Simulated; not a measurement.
**ZrHO (doublet): one geometry, many settings**

What do other methods and options give for ZrHO (doublet) at this geometry, and how long do they take?

The runs use an electronic-structure code, Gaussian basis; the settings change from run to run.

14 further runs of the same task are left out: 2 for a known fault of the program, 4 that didn't finish, 8 set aside as unsound or not needed. Runs told in other sessions of the task aren't counted.

### 1 The geometry

The geometry is a PBE0/def2-TZVP stationary point (not a proven minimum). No spin-orbit coupling is included. Elements past krypton take def2 core potentials.

3 atoms, charge 0, spin multiplicity 2.

Atoms are counted from 1 here; the program's logs count them from 0.

Bond lengths: Zr1–O2 1.720 Å, Zr1–H3 1.858 Å. Angles: O2–Zr1–H3 103.4°.

### 2 MP2 on UHF/def2-SVP

in.yaml reads:

```yaml
crystal:
  periodic: [false, false, false]
  atoms:
    - {symbol: Zr, position_ang: [0.000000, -0.035300, 0.248333]}
    - {symbol: O, position_ang: [0.000000, 0.091937, -1.467045]}
    - {symbol: H, position_ang: [0.000000, 1.735473, 0.811435]}
basis:
  gaussian: {orbitals: def2-SVP, fitting: {mean_field: def2-universal-jkfit}}
magnetization: {spin_polarized: true, initial_magnetization: 1}
correlation: {method: mp2, electrons: all}
```

Command:

```bash
dft run in.yaml --threads 1 --pin off --events-out ev --progress --plain --max-ram 2393MiB
```

Log:

```text
Functional definition: HF
  name "HF"
  cite "Fock, Z. Phys. 61, 126 (1930) doi:10.1007/BF01340294"
  parent pbe
  exchange = exact_x
  correlation = 0
350 factors; integrals over basis functions are off by at most 3.3e-1 eV
mean field evaluation 1: about -3308.2279 eV, gradient 4.1e1 eV
mean field evaluation 2: about -3295.9364 eV, gradient 7.2e1 eV
mean field evaluation 4: about -3316.2898 eV, gradient 1.2e0 eV
mean field evaluation 8: about -3316.3531 eV, gradient 2.1e-1 eV
mean field evaluation 16: about -3313.3017 eV, gradient 1.1e-5 eV
mean field evaluation 32: about -3313.3186 eV, gradient 5.2e-1 eV
mean field evaluation 64: about -3313.0295 eV, gradient 1.4e0 eV
mean field evaluation 96: about -3316.3618 eV, gradient 1.3e-2 eV
mean field -3316.36183745 eV, -121.8740496154 hartree, gradient 2.3e-6 eV, S^2 0.763488; 11 other end points of the search recorded, 0 dependent functions left out
reference -3316.36183745 eV, -121.8740496154 hartree; 11, 10 occupied and 39, 40 virtual orbitals, 350 factors
second order -12.05833824 eV of doubles, -0.00000000 eV of singles
Total energy: -3328.42017569 eV, -122.3171853722 hartree
```

It took 1.4 s on 1 thread of Arm Neoverse V1, shared host.

From the report: ⟨S²⟩ of the determinant 0.763 (pure doublet: 0.75).

### 3 CCSD(T) on ROHF/def2-SVP

in.yaml reads:

```yaml
crystal:
  periodic: [false, false, false]
  atoms:
    - {symbol: Zr, position_ang: [0.000000, -0.035300, 0.248333]}
    - {symbol: O, position_ang: [0.000000, 0.091937, -1.467045]}
    - {symbol: H, position_ang: [0.000000, 1.735473, 0.811435]}
basis:
  gaussian: {orbitals: def2-SVP}
magnetization: {spin_polarized: false, initial_magnetization: 1}
hamiltonian: {pseudopotentials: {relativity: none}}
correlation: {method: ccsd_t, electrons: all}
scf: {lower_state_search: off}
```

Same command.

Log, cut to the lines that bear on the results:

```text
Functional definition: HF
  name "HF"
  cite "Fock, Z. Phys. 61, 126 (1930) doi:10.1007/BF01340294"
  parent pbe
[...]
509 factors; integrals over basis functions are off by at most 9.0e-4 eV
[...]
mean field -3316.32020671 eV, -121.8725197140 hartree, gradient 4.5e-6 eV, S^2 0.750000; 0 other end points of the search recorded, 0 dependent functions left out
reference -3316.32020671 eV, -121.8725197140 hartree; 11, 10 occupied and 39, 40 virtual orbitals, 509 factors
second order -12.09935874 eV of doubles, -0.02177924 eV of singles
cycle   1  -10.96114546 eV  change     1.2e0 eV  update   2.0e-1
[...]
cycle  16  -11.80468432 eV  change   -3.2e-6 eV  update   8.5e-6
perturbative correction -0.58299550 eV, -0.0214246894 hartree
Total energy: -3328.70788653 eV, -122.3277585506 hartree
Checks for a lower state left out: stability, starts, cluster_reference, orbital_swaps, neighbouring_geometries, increment
```

Run time: 3.3 s. Hardware: 1 thread of Arm Neoverse V1, shared host.

From the report: correlation -12.3877 eV; T1 0.028; largest double amplitude 0.06.

### 4 CISD/def2-SVPD

in.yaml reads:

```yaml
crystal:
  periodic: [false, false, false]
  atoms:
    - {symbol: Zr, position_ang: [0.000000, -0.035300, 0.248333]}
    - {symbol: O, position_ang: [0.000000, 0.091937, -1.467045]}
    - {symbol: H, position_ang: [0.000000, 1.735473, 0.811435]}
basis:
  gaussian: {orbitals: def2-SVPD}
magnetization: {spin_polarized: false, initial_magnetization: 1}
correlation: {active_space: {ras: {orbitals: [9, 1, 54], electrons: 19, max_holes: 2, max_particles: 2}, fixed_orbitals: true}}
```

Launched as before.

Log:

```text
Functional definition: HF
  name "HF"
  cite "Fock, Z. Phys. 61, 126 (1930) doi:10.1007/BF01340294"
  parent pbe
  exchange = exact_x
  correlation = 0
621 factors; integrals over basis functions are off by at most 8.0e-4 eV
mean field evaluation 1: about -3307.6893 eV, gradient 6.1e1 eV
mean field evaluation 2: about -3307.7347 eV, gradient 6.1e1 eV
mean field evaluation 4: about -3316.4168 eV, gradient 3.5e0 eV
mean field evaluation 8: about -3316.5327 eV, gradient 3.3e-1 eV
mean field evaluation 16: about -3316.5350 eV, gradient 1.4e-6 eV
mean field evaluation 32: about -3316.2744 eV, gradient 1.6e0 eV
mean field evaluation 64: about -3316.5283 eV, gradient 4.3e-1 eV
mean field evaluation 96: about -3311.5100 eV, gradient 1.6e0 eV
mean field evaluation 128: about -3316.5342 eV, gradient 1.4e-1 eV
mean field -3316.53503933 eV, -121.8804146672 hartree, gradient 1.4e-6 eV, S^2 0.750000; 11 other end points of the search recorded, 0 dependent functions left out
reference -3316.53503933 eV, -121.8804146672 hartree; 11, 10 occupied and 54, 55 virtual orbitals, 621 factors
state -3327.48963322 eV, -122.2829885673 hartree
Total energy: -3327.48963322 eV, -122.2829885673 hartree
```

It took 46 s on 1 thread of Arm Neoverse V1, shared host; peak memory 0.34 GiB.

From the report: 313,244 determinants.

### 5 The runs in one table

| level | correlated | functions | energy (eV) | time |
| --- | --- | --- | --- | --- |
| MP2 on UHF/def2-SVP | all | 50 | -3328.4202 | 1.4 s |
| CCSD(T) on ROHF/def2-SVP | all | 50 | -3328.7079 | 3.3 s |
| CISD/def2-SVPD | valence | 65 | -3327.4896 | 46 s |

### 6 Summary of results

```
quantity                       value
    runs                           3
quickest  MP2 on UHF/def2-SVP, 1.4 s
 slowest        CISD/def2-SVPD, 46 s
```

What this shows: Total energies in different bases, with other cores or another treatment of relativity can't be set against each other. CISD/def2-SVPD took 32 times as long as MP2 on UHF/def2-SVP; the jobs differ in more than the method.
